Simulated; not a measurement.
# Cl on Cu (Copper) (111), part 4 of 4

Aim: for Cu (Copper), compare the adsorption sites of Cl.

DFT PBE, scalar-relativistic, plane waves, PAW.

### 5 Cl at the hollow over Cu site

input.yaml reads:

```yaml
crystal:
  lattice:
    - [5.1332392107, 0.0, 0.0]
    - [-2.5666196053, 4.4455155601, 0.0]
    - [0.0, 0.0, 25.2869083969]
  atoms:
    - { symbol: Cu, position: [0.3333333333, 0.1666666667, 0.3361423178] }
    - { symbol: Cu, position: [0.3333333333, 0.6666666667, 0.3361423178] }
    - { symbol: Cu, position: [0.8333333333, 0.1666666667, 0.3361423178] }
    - { symbol: Cu, position: [0.8333333333, 0.6666666667, 0.3361423178] }
    - { symbol: Cu, position: [0.6666666667, 0.3333333333, 0.4190166693] }
    - { symbol: Cu, position: [0.6666666667, 0.8333333333, 0.4190166693] }
    - { symbol: Cu, position: [0.1666666667, 0.3333333333, 0.4190166693] }
    - { symbol: Cu, position: [0.1666666667, 0.8333333333, 0.4190166693] }
    - { symbol: Cu, position: [0.0, 0.5, 0.5006798491] }
    - { symbol: Cu, position: [0.0, 0.0, 0.5006798491] }
    - { symbol: Cu, position: [0.5, 0.5, 0.5006798491] }
    - { symbol: Cu, position: [0.5, 0.0, 0.5006798491] }
    - { symbol: Cu, position: [0.3333333333, 0.6666666667, 0.5823943372] }
    - { symbol: Cu, position: [0.3333333333, 0.1666666667, 0.5823943372] }
    - { symbol: Cu, position: [0.8333333333, 0.6666666667, 0.5823943372] }
    - { symbol: Cu, position: [0.8333333333, 0.1666666667, 0.5823943372] }
    - { symbol: Cl, position: [0.0, 0.5, 0.6543683394] }
basis:
  ecutwfc: 420
kpoints:
  mp_grid: { grid: [6, 6, 1] }
hamiltonian:
  xc: pbe
scf:
  occupations: { method: gaussian, width: 0.1 }
output:
  forces: true
  eigenvalues: true
relax:
  adjacent_minimum: "off"
  f_tol: 0.03
  max_steps: 70
  constraints: [{ sites: [0, 1, 2, 3, 4, 5, 6, 7] }]
efield:
  axis: 3
  dipole_correction: true
```

Command:

```bash
dft run input.yaml --threads 4 --pin off --max-ram 10240MiB --backend cpu --events-out ev --progress --plain --runs-dir out
```

The program printed:

```text
Warning: RAYON_NUM_THREADS=4 ignored (pool sized by the plan → 4); use --threads N
Engine: dft, x86_64-unknown-linux-gnu
Pseudopotentials: kind: paw
Pseudopotential: Cu, paw, valence charge 19, recommended cutoff 420 eV (normal), Cu.paw
Pseudopotential: Cl, paw, valence charge 7, recommended cutoff 420 eV (normal), Cl.paw
Functional definition: PBE
  parameter kappa = 0.804
  parameter beta = 0.06672455060314922
  exchange = pbe_x(kappa = kappa, mu = beta*pi^2/3)
  correlation = pbe_c(beta = beta)
Crystal: 17 atoms, lattice volume = 577.045 Å³
Basis set: ecut = 420 eV, 11323 PW (Γ), exchange–correlation on 72×72×360 points (8 copies of the dense FFT grid, shifted against one another)
Bands: 187, of which v1, the nominal top of the filled ones, is band 156 counted from 1 (155 counted from 0)
Symmetry: 6 space group operations
Space group: P3m1 (ITA 156), of the structure as read, at distance tolerance 8.3e-5 Å
k-points: 7 of 36 (time reversal used)
Non-local potential: Cu, projectors of the file, l = 0: 3, l = 1: 2, l = 2: 3, l = 3: 1
Non-local potential: Cl, projectors of the file, l = 0: 2, l = 1: 2, l = 2: 2
PAW form: soft (Blöchl's): semilocal exchange-correlation on the pseudo side does not see the compensation charge
PAW one-centre angular grid: Cu, 590 points (default); XC on 64 Gauss nodes
PAW one-centre angular grid: Cl, 110 points (default); XC on 64 Gauss nodes
Initial density: superposition of atomic densities (neutral atoms: chi_scale 0, normalization atom), corrected by the library's trained network
Initial wavefunctions: pseudopotential atomic-orbital guess
Functional: x = pbe(κ = 0.804, μ = 0.2195149727645171), c = pbe(β = 0.06672455060314922)
SCF iter   1: F=—  HF=-107080.154400 eV  |F-HF|=—  |Δ(HF+E_count)|=         —  Δρ=2.29e-3  dr2=3.90e-2  ethr=1.77e-3  p=-0.027 e·Å  D=-8.49e-3 V/Å  ΔV_dip=0.21 eV  dr2_dipole=5.08e-5  V_vac-E_F(+/−)=5.02/4.80 eV  ⟨swp⟩=6.7  Hψ=5253  notcnv=0  defer=100
efield: sawtooth ramp at fractional position 0.9453 (placed from the atoms, in the widest stretch of the axis that holds none; the zero of the levels goes with the place), width 0.1000; the density the first Hamiltonian is built on has a dipole p = -0.027 e·Å; the dipole correction subtracts the counter field D = -8.49e-3 V/Å, which shifts the + side's vacuum level by +0.21 eV against the − side's; the planar-averaged density in the ramp window peaks in size at 7.8e-5 e/Å³
preconditioner: auto → LDOS  [metal: Δε(μ)=0.016 eV  Ē_g=8.430 eV  σ=0.100 eV  W_gap=0.09  n_scr=138 (ndim 8)  ℏωp=20.9 eV  f_vac=0.606  D(μ)=7.85/eV (n_scr^D=42)  β→1.0]
SCF iter   2: F=—  HF=-107080.188725 eV  |F-HF|=—  |Δ(HF+E_count)|=   3.43e-2  Δρ=3.17e-3  dr2=4.46e-2  ethr=1.25e-5  p=-0.048 e·Å  D=-1.50e-2 V/Å  ΔV_dip=0.38 eV  dr2_dipole=1.79e-4  V_vac-E_F(+/−)=5.20/4.82 eV  ⟨swp⟩=3.0  Hψ=3212  notcnv=0  defer=143
SCF iter   3: F=—  HF=-107080.185699 eV  |F-HF|=—  |Δ(HF+E_count)|=   3.03e-3  Δρ=2.82e-3  dr2=2.63e-2  ethr=1.25e-5  p=-0.045 e·Å  D=-1.42e-2 V/Å  ΔV_dip=0.36 eV  dr2_dipole=2.04e-4  V_vac-E_F(+/−)=5.16/4.80 eV  ⟨swp⟩=2.0  Hψ=2268  notcnv=0  defer=143
SCF iter   4: F=—  HF=-107080.179984 eV  |F-HF|=—  |Δ(HF+E_count)|=   5.71e-3  Δρ=6.67e-4  dr2=2.34e-3  ethr=8.45e-6  p=-0.043 e·Å  D=-1.36e-2 V/Å  ΔV_dip=0.34 eV  dr2_dipole=1.66e-5  V_vac-E_F(+/−)=5.14/4.79 eV  ⟨swp⟩=2.0  Hψ=1732  notcnv=0  defer=143
SCF iter   5: F=—  HF=-107080.179502 eV  |F-HF|=—  |Δ(HF+E_count)|=   4.83e-4  Δρ=2.81e-4  dr2=2.80e-4  ethr=7.54e-7  p=-0.043 e·Å  D=-1.35e-2 V/Å  ΔV_dip=0.34 eV  dr2_dipole=2.42e-6  V_vac-E_F(+/−)=5.15/4.80 eV  ⟨swp⟩=2.0  Hψ=1793  notcnv=0  defer=143
SCF iter   6: F=—  HF=-107080.179499 eV  |F-HF|=—  |Δ(HF+E_count)|=   2.71e-6  Δρ=1.33e-4  dr2=7.66e-5  ethr=9.01e-8  p=-0.043 e·Å  D=-1.35e-2 V/Å  ΔV_dip=0.34 eV  dr2_dipole=8.99e-8  V_vac-E_F(+/−)=5.15/4.80 eV  ⟨swp⟩=2.6  Hψ=2223  notcnv=0  defer=143
SCF iter   7: F=-107080.179513 eV  HF=-107080.179506 eV  |F-HF|=7.33e-6  |Δ(HF+E_count)|=   7.15e-6  Δρ=3.79e-5  dr2=1.07e-5  ethr=7.23e-9  p=-0.043 e·Å  D=-1.34e-2 V/Å  ΔV_dip=0.34 eV  dr2_dipole=1.10e-7  V_vac-E_F(+/−)=5.15/4.81 eV  ⟨swp⟩=18.1  Hψ=7711  notcnv=0
SCF 1 converged in 7 iterations: F = -107080.179513 eV  dr2 = 1.07e-5
relax step   1: F+E_penalty+E_count = -107080.17951329 eV  Δ(F+E_penalty+E_count) = +0.000e0 eV  max|allowed force component| = 4.972e-1 eV/Å  Δτ_max = 0.0000 Å  (7 SCF iters, dr2 threshold 2.25e-5 eV, accepted)
[... 12 lines left out ...]
relax step   2: F+E_penalty+E_count = -107080.20537963 eV  Δ(F+E_penalty+E_count) = -2.587e-2 eV  max|allowed force component| = 3.002e-1 eV/Å  Δτ_max = 0.0297 Å  (6 SCF iters, dr2 threshold 1.55e-5 eV, accepted)
[... 10 lines left out ...]
relax step   3: F+E_penalty+E_count = -107080.22184842 eV  Δ(F+E_penalty+E_count) = -1.647e-2 eV  max|allowed force component| = 1.326e-2 eV/Å  Δτ_max = 0.0477 Å  (7 SCF iters, dr2 threshold 5.63e-6 eV, accepted)
[... 13 lines left out ...]
relax step   4: F+E_penalty+E_count = -107080.22185234 eV  Δ(F+E_penalty+E_count) = -3.921e-6 eV  max|allowed force component| = 1.281e-2 eV/Å  Δτ_max = 0.0000 Å  (7 SCF iters, accepted)
SCF converged after 7 iterations
Free energy (F): -107080.221852 eV
Harris-Foulkes:  -107080.221852 eV  (|F-HF|=1.42e-8)
Internal energy: -107080.180229 eV  (E = F + TS)
E sigma→0 (E₀):  -107080.201041 eV
Entropy (-TS):   -0.041623 eV (-2.448 meV/atom)
Fermi energy:    2.460253 eV
Dipole field:    D = -0.020471 V/Å  (p = -0.065281 e·Å, saw-weighted, corrected)
Work function:   Φ+ = 5.3388 eV   Φ− = 4.8212 eV
Levels:          The Fermi level and band energies are counted from a zero that moves with the ramp; work functions are not
--- Per-component energies (eV) ---
  E_band       = -10061.738024
  E_kinetic    = 4954.691768
  E_local      = -786330.520993  (includes V_loc(G=0)·N_el)
  E_nonlocal   = 6289.014440
  E_hartree    = 387127.003359
  E_xc         = -1530.666363
  E_vxc        = -1958.249308  (∫ρ·V_xc dr)
  E_paw        = -27286.528396  (= ΣΔE_a)
  E_vpaw       = -7265.689051  (= ΣTr[D̂ρ^β])
  E_aug_tail   = 0.004462  (compensation charges beyond the density's cutoff)
  E_efield     = 0.000668  (sawtooth field / dipole correction)
  E_vefield    = -5.003123  (∫n·V_field dr)
  E_ewald      = 309696.820826
  E_smearing   = -0.041623  (= −TS)
  E_closure    = -0.000000  (closes the sum)
  Σ components = -107080.221852   (vs F -107080.221852, Δ=0.00e0)
--- Forces (eV/Å), atoms counted from 1 ---
  atom   1  Cu     0.00000000    -0.00000000     0.05429872
  atom   2  Cu     0.02347737     0.01355466     0.08329942
  atom   3  Cu    -0.00000000    -0.02710933     0.08329942
  atom   4  Cu    -0.02347737     0.01355466     0.08329942
  atom   5  Cu    -0.03100628    -0.01790149    -0.06285089
  atom   6  Cu    -0.00000000    -0.00000000    -0.12153115
  atom   7  Cu     0.03100628    -0.01790149    -0.06285089
  atom   8  Cu     0.00000000     0.03580297    -0.06285089
  atom   9  Cu     0.00000000     0.00000000    -0.01053625
  atom  10  Cu    -0.00455123    -0.00262765    -0.00274575
  atom  11  Cu     0.00000000     0.00525531    -0.00274575
  atom  12  Cu     0.00455123    -0.00262765    -0.00274575
  atom  13  Cu     0.00482646     0.00278656     0.00155700
  atom  14  Cu     0.00000000     0.00000000     0.01280613
  atom  15  Cu    -0.00482646     0.00278656     0.00155700
  atom  16  Cu    -0.00000000    -0.00557311     0.00155700
  atom  17  Cl     0.00000000     0.00000000     0.00716380
  max |Σ_I F_I| component: 1.94e-5 eV/Å
--- Band table (eV; the first three rows and the last of 7) ---
  k-point 0: bands = ["-110.0006", "-109.9945", "-109.9909", "-109.9909", "-109.9898", "-109.9858", "-109.9858", "-109.9121", "-109.8701", "-109.8636", "-109.8636", "-109.7496", "-109.7420", "-109.7420", "-109.7361", "-109.6784", "-67.4145", "-67.4122", "-67.4122", "-67.4006", "-67.3987", "-67.3987", "-67.3933", "-67.3778", "-67.3778", "-67.3660", "-67.3606", "-67.3606", "-67.3549", "-67.3521", "-67.3463", "-67.3463", "-67.3370", "-67.3242", "-67.3242", "-67.3188", "-67.3188", "-67.3081", "-67.2932", "-67.2932", "-67.2792", "-67.2748", "-67.2748", "-67.2577", "-67.2358", "-67.2358", "-67.2010", "-67.1962", "-67.1962", "-67.1908", "-67.1864", "-67.1864", "-67.1313", "-67.1313", "-67.1299", "-67.1108", "-67.1108", "-67.0812", "-67.0812", "-67.0701", "-67.0636", "-67.0636", "-67.0509", "-67.0114", "-13.2614", "-6.3593", "-5.1195", "-3.6152", "-2.7211", "-2.3886", "-2.3886", "-2.3198", "-2.2534", "-2.1296", "-2.1296", "-2.0533", "-2.0502", "-2.0502", "-1.7262", "-1.6973", "-1.6973", "-1.6391", "-1.6391", "-1.6283", "-1.3988", "-1.3730", "-1.3730", "-1.2075", "-1.2075", "-1.2063", "-0.6272", "-0.6272", "-0.5568", "-0.4905", "-0.4742", "-0.4742", "-0.4615", "-0.3861", "-0.3861", "-0.3470", "-0.3427", "-0.3427", "-0.3118", "-0.2955", "-0.2955", "-0.2155", "-0.2155", "-0.1237", "-0.1219", "-0.1219", "-0.0986", "-0.0986", "-0.0840", "0.1306", "0.1546", "0.1546", "0.2675", "0.3433", "0.3433", "0.4261", "0.4261", "0.5358", "0.5358", "0.6254", "0.6613", "0.6613", "0.7197", "0.7197", "0.8023", "0.8023", "0.8127", "0.9060", "0.9298", "0.9298", "0.9525", "0.9712", "0.9712", "0.9824", "0.9902", "0.9902", "1.0368", "1.0496", "1.0496", "1.0872", "1.1120", "1.1120", "1.1509", "1.1509", "1.2045", "1.2070", "1.2070", "1.6615", "2.2812", "2.2812", "2.2958", "2.9280", "3.2873", "3.2873", "3.5487", "3.8525", "3.8525", "3.9788", "4.0716", "4.0716", "5.0635", "6.7608", "6.8271", "6.8271", "6.8682", "7.3755", "7.6670", "7.7881", "7.7881", "8.0459", "8.3034", "8.7166", "8.7166", "8.8471", "9.5061", "9.6140", "9.6140", "9.8732", "10.5746", "11.3891", "11.3891", "11.4520", "11.6086"]
[... 3 lines left out ...]
--- Relaxed structure (4 steps of the walk, 4 accepted, 0 SCFs on fresh bases) ---
  F+E_penalty+E_count = -107080.22185234 eV   max|allowed force component| = 1.281e-2 eV/Å
  atoms:
    - { symbol: Cu, position: [0.3333333333333334, 0.1666666666666666, 0.3361423177999999] }
    - { symbol: Cu, position: [0.3333333333333334, 0.6666666666666666, 0.3361423177999999] }
    - { symbol: Cu, position: [0.8333333333333335, 0.16666666666666663, 0.3361423177999999] }
    - { symbol: Cu, position: [0.8333333333333335, 0.6666666666666666, 0.3361423177999999] }
    - { symbol: Cu, position: [0.6666666666666667, 0.3333333333333332, 0.4190166692999999] }
    - { symbol: Cu, position: [0.6666666666666667, 0.8333333333333331, 0.4190166692999999] }
    - { symbol: Cu, position: [0.16666666666666677, 0.33333333333333326, 0.4190166692999999] }
    - { symbol: Cu, position: [0.1666666666666667, 0.8333333333333333, 0.4190166692999999] }
    - { symbol: Cu, position: [1.1102230246251565e-16, 0.49999999999999994, 0.5002232513953967] }
    - { symbol: Cu, position: [-0.0023815740439737864, -0.001190787021986973, 0.5013885359921184] }
    - { symbol: Cu, position: [0.501190787021987, 0.5023815740439739, 0.5013885359921184] }
    - { symbol: Cu, position: [0.5011907870219868, -0.0011907870219869728, 0.5013885359921184] }
    - { symbol: Cu, position: [0.3368650810301769, 0.6684325405150884, 0.5835231704892941] }
    - { symbol: Cu, position: [0.3333333333333334, 0.1666666666666666, 0.5799198236333329] }
    - { symbol: Cu, position: [0.8315674594849116, 0.6684325405150883, 0.5835231704892941] }
    - { symbol: Cu, position: [0.8315674594849117, 0.16313491896982318, 0.5835231704892941] }
    - { symbol: Cl, position: [1.1102230246251565e-16, 0.49999999999999994, 0.6574280089039027] }
```

Run time: 3 min. Hardware: 4 threads of AMD EPYC (Zen 3), shared host; peak memory 2.4 GiB.

Relaxation path:

| step | energy from step 1 (eV/cell) | largest force component (eV/Å) |
| --- | --- | --- |
| 1 | 0.0000 | 0.4972 |
| 2 | -0.0259 | 0.3002 |
| 3 | -0.0423 | 0.0133 |
| 4 | -0.0423 | 0.0128 |

Step 1 is the start.

From the log: work function 5.34 eV (top face), 4.82 eV (bottom face); dipole along +c -0.065 e·Å per cell.

Plane-averaged electrostatic potential energy of an electron across the slab, counted from the Fermi level:

(z (Å), V (eV)): (2.53, 4.82), (2.81, 4.82), (3.37, 4.82), (3.65, 4.82), (4.21, 4.82), (4.50, 4.82), (5.06, 4.81), (5.34, 4.81), (5.90, 4.77), (6.18, 4.71), (6.46, 4.60), (7.02, 3.88), (7.31, 2.89), (7.87, -5.32), (8.15, -13.04), (8.71, -15.58), (8.99, -9.46), (9.55, 0.19), (9.83, -2.54), (10.40, -15.89), (10.68, -16.94), (10.96, -12.92), (11.52, -0.29), (11.80, -0.79), (12.36, -14.04), (12.64, -17.09), (13.21, -8.40), (13.49, -1.58), (14.05, -4.21), (14.33, -11.82), (14.61, -16.59), (15.17, -11.18), (15.45, -3.51), (16.02, 0.95), (16.30, 0.02), (16.86, 0.31), (17.14, 2.04), (17.70, 4.82), (17.98, 5.14), (18.54, 5.31), (18.82, 5.33), (19.11, 5.33), (19.67, 5.34), (19.95, 5.34), (20.51, 5.34), (20.79, 5.34), (21.35, 5.34), (21.63, 5.34), (22.20, 5.34), (22.48, 5.34)

### 6 Cl: energies by site

The adsorption energy counts from the clean slab and the free Cl (-1078.016 eV, from a separate run in a box, with its spin free); negative means bound. Places are fractions of a and b; there is one adsorbate per 22.8 Å². Heights count from the highest slab atom, and bonded means within 1.25 times the sum of covalent radii.

```csv
start,ends at,E_ads (eV),height (Å),shortest contact (Å),"Δφ, top (eV)",Δ dipole (e·Å)
"top (Cu) at (0.33, 0.67)","(0.33, 0.67), 1 bonded",-2.76,2.17,Cl–Cu 2.17,+1.51,-0.179
"hollow (nearest Cu) at (0.17, 0.33)","(0.17, 0.33), 3 bonded",-3.16,1.86,Cl–Cu 2.39,+0.50,-0.062
"bridge (Cu-Cu) at (0.08, 0.17)","(0.08, 0.16), 2 bonded",-3.09,1.92,Cl–Cu 2.32,+0.73,-0.089
"hollow over Cu at (0.00, 0.50)","(0.00, 0.50), 3 bonded",-3.16,1.87,Cl–Cu 2.40,+0.54,-0.067
```

### 7 Results

This closing draws on all 4 parts.

| quantity | value |
| --- | --- |
| Cl: lowest end | E_ads -3.16 eV, from the hollow (nearest Cu) start, 3 bonded, 1.86 Å high |

The strongest binding of Cl is 3.16 eV, a strong chemical bond when counted from the free atom, not from the element's molecule or solid; the ends span 0.40 eV. It raises the work function by 0.50 eV, as a dipole layer with its negative end outwards does. The slab runs have no spin polarisation, while the free adsorbate has its spin; a moment that survived on the surface would lower E_ads. A start on a symmetric site keeps its symmetry, so an end may be a saddle point and not a minimum. The final runs have no spin polarisation, so a magnetic state may lie lower.
